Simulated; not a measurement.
# CH₇B₂GaO: single points with varied inputs

How do the results and run time of CH₇B₂GaO respond when the settings are drawn wide?

Method: the settings change from run to run; program: unnamed code, Gaussian basis.

### 1 The geometry

The geometry comes from an earlier relaxation with PBE0-D4 in a triple-zeta def2 set; it is a stationary point, not always the lowest conformer.

12 atoms, charge 0, spin multiplicity 1.

Atoms are counted from 1 here; the program's logs count them from 0.

Bond lengths: B1–B2 1.550 Å, B1–Ga3 2.125 Å, B1–H6 1.195 Å, B1–H7 1.221 Å, B2–O4 1.295 Å, Ga3–H8 1.583 Å, Ga3–H9 1.576 Å, O4–C5 1.429 Å, C5–H10 1.089 Å, C5–H11 1.090 Å, C5–H12 1.089 Å. Angles: B2–B1–Ga3 88.8°, B2–B1–H6 123.4°, B2–B1–H7 112.8°, Ga3–B1–H6 111.8°, Ga3–B1–H7 85.5°, H6–B1–H7 120.6°, B1–B2–O4 173.5°, B1–Ga3–H8 123.2°, B1–Ga3–H9 118.2°, H8–Ga3–H9 117.6°, B2–O4–C5 125.4°, O4–C5–H10 107.9°, O4–C5–H11 110.8°, O4–C5–H12 107.9°, H10–C5–H11 110.2°, H10–C5–H12 109.8°, H11–C5–H12 110.2°.

Geometry (Å):

```xyz
12
CH7B2GaO
B    -0.9341    0.9794    0.8999
B     0.0153    0.3117   -0.1275
Ga   -0.3966   -0.5202    2.3057
O     0.8530   -0.3323   -0.8756
C     0.9554   -0.2151   -2.2965
H    -0.7633    2.0787    1.3358
H    -2.0420    0.4671    0.9227
H    -0.3285   -2.0605    1.9468
H    -0.3298   -0.1228    3.8292
H     1.9718    0.0952   -2.5346
H     0.2399    0.5142   -2.6776
H     0.7591   -1.1954   -2.7283
```

### 2 B2PLYP/pcseg-2

Options: the search for lower states set to off.

File in.yaml:

```yaml
crystal:
  periodic: [false, false, false]
  atoms:
    - {symbol: B, position_ang: [-0.934143, 0.979376, 0.899934]}
    - {symbol: B, position_ang: [0.015251, 0.311679, -0.127508]}
    - {symbol: Ga, position_ang: [-0.396597, -0.520152, 2.305688]}
    - {symbol: O, position_ang: [0.852981, -0.332303, -0.875609]}
    - {symbol: C, position_ang: [0.955401, -0.215134, -2.296452]}
    - {symbol: H, position_ang: [-0.763295, 2.078724, 1.335819]}
    - {symbol: H, position_ang: [-2.042041, 0.467085, 0.922701]}
    - {symbol: H, position_ang: [-0.328512, -2.060477, 1.946834]}
    - {symbol: H, position_ang: [-0.329797, -0.122751, 3.829178]}
    - {symbol: H, position_ang: [1.971756, 0.095171, -2.534621]}
    - {symbol: H, position_ang: [0.239926, 0.514193, -2.677648]}
    - {symbol: H, position_ang: [0.759080, -1.195431, -2.728315]}
basis:
  gaussian: {orbitals: pcseg-2}
hamiltonian: {xc: {name: B2PLYP}}
scf: {lower_state_search: off}
output: {forces: true}
```

Started as:

```bash
dft run in.yaml --threads 4 --pin off --events-out ev --progress --plain --max-ram 10444MiB
```

The program printed (excerpt; [...] marks lines left out):

```text
Functional definition: B2PLYP
  name "B2PLYP"
  cite "Grimme, J. Chem. Phys. 124, 034108 (2006) doi:10.1063/1.2148954"
  cite "Becke, Phys. Rev. A 38, 3098 (1988) doi:10.1103/PhysRevA.38.3098"
  cite "Lee, Yang & Parr, Phys. Rev. B 37, 785 (1988) doi:10.1103/PhysRevB.37.785"
[...]
1555 factors; integrals over basis functions are off by at most 9.8e-4 eV
[...]
mean field -56909.07487888 eV, -2091.3699274423 hartree, gradient 9.3e-6 eV, S^2 0.000000; 0 other end points of the search recorded, 0 dependent functions left out
13 core orbitals not correlated: weight in the atoms' cores, before any rotation towards them, 1.000 or more for the frozen orbitals, at most 0.000 for the correlated occupied ones
reference -56909.07509802 eV, -2091.3699354955 hartree; 18, 18 occupied and 230, 230 virtual orbitals, 1555 factors
second order -25.88249403 eV of doubles, -0.00000000 eV of singles
[...]
Total energy: -56916.06337140 eV, -2091.6267498057 hartree
Atom 0 at    -0.934143     0.979376     0.899934 Å, force    -0.125669     0.085163     0.018420 eV/Å
Atom 1 at     0.015251     0.311679    -0.127508 Å, force    -0.041876     0.072263     0.033372 eV/Å
Atom 2 at    -0.396597    -0.520152     2.305688 Å, force     0.022258    -0.099296     0.148530 eV/Å
Atom 3 at     0.852981    -0.332303    -0.875609 Å, force     0.005238    -0.043843     0.267394 eV/Å
Atom 4 at     0.955401    -0.215134    -2.296452 Å, force     0.066832     0.011000    -0.488751 eV/Å
Atom 5 at    -0.763295     2.078724     1.335819 Å, force    -0.020752    -0.152664    -0.062819 eV/Å
Atom 6 at    -2.042041     0.467085     0.922701 Å, force     0.127553     0.073764    -0.001432 eV/Å
Atom 7 at    -0.328512    -2.060477     1.946834 Å, force    -0.010852     0.088952     0.023355 eV/Å
Atom 8 at    -0.329797    -0.122751     3.829178 Å, force    -0.001539    -0.032582    -0.087599 eV/Å
Atom 9 at     1.971756     0.095171    -2.534621 Å, force    -0.149138    -0.042704     0.033237 eV/Å
Atom 10 at     0.239926     0.514193    -2.677648 Å, force     0.101364    -0.103503     0.055667 eV/Å
Atom 11 at     0.759080    -1.195431    -2.728315 Å, force     0.026580     0.143449     0.060626 eV/Å
Dipole moment:     0.391551    -0.128870    -0.850945 e Å
Checks for a lower state left out: starts, cluster_reference, orbital_swaps, neighbouring_geometries, increment
```

Wall time 20 s (4 threads of Arm Neoverse V1, shared host); peak memory 0.87 GiB.

Largest force 0.493 eV/Å, dipole 4.54 D.

### 3 HSE06/def2-TZVPP

in.yaml, as its differences from that of step 2:

```diff
@@ -16,5 +16,4 @@
 basis:
-  gaussian: {orbitals: pcseg-2}
-hamiltonian: {xc: {name: B2PLYP}}
-scf: {lower_state_search: off}
+  gaussian: {orbitals: def2-TZVPP}
+hamiltonian: {xc: {name: HSE06}}
 output: {forces: true}
```

Launched as before.

The program printed (excerpt; [...] marks lines left out):

```text
Functional definition: HSE06
  name "HSE06"
  cite "Heyd, Scuseria & Ernzerhof, J. Chem. Phys. 118, 8207 (2003) doi:10.1063/1.1564060"
  cite "Krukau, Vydrov, Izmaylov & Scuseria, J. Chem. Phys. 125, 224106 (2006) doi:10.1063/1.2404663"
  cite "Heyd & Scuseria, J. Chem. Phys. 120, 7274 (2004) doi:10.1063/1.1668634"
  cite "Ernzerhof & Perdew, J. Chem. Phys. 109, 3313 (1998) doi:10.1063/1.476928"
  cite "Perdew, Burke & Ernzerhof, Phys. Rev. Lett. 77, 3865 (1996) doi:10.1103/PhysRevLett.77.3865"
  parent pbe
[...]
  # The whole range is PBE's own exchange, as in plane waves. The composition of these papers is wPBEh.
[...]
1495 factors; their error is unknown
134 factors; integrals over basis functions are off by at most 4.7e-7 eV
[...]
Atom 2 at    -0.396597    -0.520152     2.305688 Å, force     0.001154    -0.014474     0.017130 eV/Å
Atom 3 at     0.852981    -0.332303    -0.875609 Å, force     0.013081    -0.004646    -0.011648 eV/Å
Atom 4 at     0.955401    -0.215134    -2.296452 Å, force     0.005510     0.000852    -0.028380 eV/Å
Atom 5 at    -0.763295     2.078724     1.335819 Å, force    -0.003904    -0.016520    -0.006543 eV/Å
Atom 6 at    -2.042041     0.467085     0.922701 Å, force     0.013840     0.013522    -0.001171 eV/Å
Atom 7 at    -0.328512    -2.060477     1.946834 Å, force     0.001437     0.009193     0.006664 eV/Å
Atom 8 at    -0.329797    -0.122751     3.829178 Å, force     0.000353    -0.005326    -0.008046 eV/Å
Atom 9 at     1.971756     0.095171    -2.534621 Å, force    -0.020840    -0.007323     0.002297 eV/Å
Atom 10 at     0.239926     0.514193    -2.677648 Å, force     0.016676    -0.016560     0.005957 eV/Å
Atom 11 at     0.759080    -1.195431    -2.728315 Å, force     0.005782     0.020322     0.006389 eV/Å
Dipole moment:     0.379006    -0.129341    -0.825255 e Å
```

Run time: 6 s. Hardware: 4 threads of Arm Neoverse V1, shared host; peak memory 0.87 GiB.

Largest force 0.029 eV/Å, dipole 4.41 D.

### 4 wB97X/def2-mTZVPP

Options: unrestricted orbitals, atoms shaken by 0.15 Å.

File in.yaml:

```yaml
crystal:
  periodic: [false, false, false]
  atoms:
    - {symbol: B, position_ang: [-1.030330, 1.031644, 0.895042]}
    - {symbol: B, position_ang: [0.186504, 0.482867, -0.166020]}
    - {symbol: Ga, position_ang: [-0.318302, -0.505558, 2.512497]}
    - {symbol: O, position_ang: [0.542152, -0.396436, -1.313947]}
    - {symbol: C, position_ang: [0.957753, -0.303606, -2.342275]}
    - {symbol: H, position_ang: [-0.854619, 2.170537, 1.447774]}
    - {symbol: H, position_ang: [-2.064029, 0.440926, 0.926704]}
    - {symbol: H, position_ang: [-0.392150, -2.248781, 1.603565]}
    - {symbol: H, position_ang: [-0.371063, -0.055709, 3.691598]}
    - {symbol: H, position_ang: [1.980647, 0.154642, -2.502645]}
    - {symbol: H, position_ang: [0.274477, 0.501305, -2.931722]}
    - {symbol: H, position_ang: [0.843895, -1.392068, -2.642828]}
basis:
  gaussian: {orbitals: def2-mTZVPP}
magnetization: {spin_polarized: true, initial_magnetization: 0}
hamiltonian: {xc: {name: wB97X}}
```

The command is unchanged.

The program printed (excerpt; [...] marks lines left out):

```text
Functional definition: wB97X
  name "wB97X"
  cite "Chai & Head-Gordon, J. Chem. Phys. 128, 084106 (2008) doi:10.1063/1.2834918"
  cite "Becke, J. Chem. Phys. 107, 8554 (1997) doi:10.1063/1.475007"
[...]
  # The coefficients of nought are those of the uniform gas.
[...]
      + exact_x_lr(omega)
[...]
      + integral(e_c_pw_opposite_spin*poly(b97_u_opposite, 1, cos1, cos2, cos3, cos4))
1493 factors; their error is unknown
339 factors; integrals over basis functions are off by at most 8.6e-6 eV
[...]
mean field -56922.49013881 eV, -2091.8629291515 hartree, gradient 5.9e-5 eV, S^2 0.000000; 1 other end points of the search recorded, 0 dependent functions left out
reference -56922.49009458 eV, -2091.8629275264 hartree; 31, 31 occupied and 121, 121 virtual orbitals, 1493 factors
Total energy: -56922.49009458 eV, -2091.8629275264 hartree
```

Run time: 13 s. Hardware: 4 threads of Arm Neoverse V1, shared host; peak memory 0.77 GiB.

⟨S²⟩ 0.000.

### 5 r2SCAN50/def2-TZVPD

Set apart from the defaults: multiplicity 3, finite nuclei, the search for lower states set to off.

File in.yaml:

```yaml
crystal:
  periodic: [false, false, false]
  atoms:
    - {symbol: B, position_ang: [-0.934143, 0.979376, 0.899934]}
    - {symbol: B, position_ang: [0.015251, 0.311679, -0.127508]}
    - {symbol: Ga, position_ang: [-0.396597, -0.520152, 2.305688]}
    - {symbol: O, position_ang: [0.852981, -0.332303, -0.875609]}
    - {symbol: C, position_ang: [0.955401, -0.215134, -2.296452]}
    - {symbol: H, position_ang: [-0.763295, 2.078724, 1.335819]}
    - {symbol: H, position_ang: [-2.042041, 0.467085, 0.922701]}
    - {symbol: H, position_ang: [-0.328512, -2.060477, 1.946834]}
    - {symbol: H, position_ang: [-0.329797, -0.122751, 3.829178]}
    - {symbol: H, position_ang: [1.971756, 0.095171, -2.534621]}
    - {symbol: H, position_ang: [0.239926, 0.514193, -2.677648]}
    - {symbol: H, position_ang: [0.759080, -1.195431, -2.728315]}
basis:
  gaussian: {orbitals: def2-TZVPD, nuclear_model: gaussian}
magnetization: {spin_polarized: true, initial_magnetization: 2}
hamiltonian: {xc: {name: r2SCAN50}}
scf: {lower_state_search: off}
```

The command is unchanged.

The program printed (excerpt; [...] marks lines left out):

```text
Functional definition: r2SCAN50
  name "r2SCAN50"
  cite "Bursch, Neugebauer, Ehlert & Grimme, J. Chem. Phys. 156, 134105 (2022) doi:10.1063/5.0086040"
  cite "Furness, Kaplan, Ning, Perdew & Sun, J. Phys. Chem. Lett. 11, 8208 (2020) doi:10.1021/acs.jpclett.0c02405"
  cite "Furness, Kaplan, Ning, Perdew & Sun, J. Phys. Chem. Lett. 11, 9248 (2020) doi:10.1021/acs.jpclett.0c03077"
  parent r2scan
[...]
1661 factors; their error is unknown
[...]
mean field -56921.17484258 eV, -2091.8145929067 hartree, gradient 6.1e-6 eV, S^2 2.014074; 0 other end points of the search recorded, 0 dependent functions left out
reference -56921.17485855 eV, -2091.8145934937 hartree; 32, 30 occupied and 236, 238 virtual orbitals, 1661 factors
Total energy: -56921.17485855 eV, -2091.8145934937 hartree
Checks for a lower state left out: stability, starts, cluster_reference, orbital_swaps, neighbouring_geometries, increment
```

Run time: 17 s. Hardware: 4 threads of Arm Neoverse V1, shared host; peak memory 1 GiB.

⟨S²⟩ 2.014.

[end of part 1 of 2]
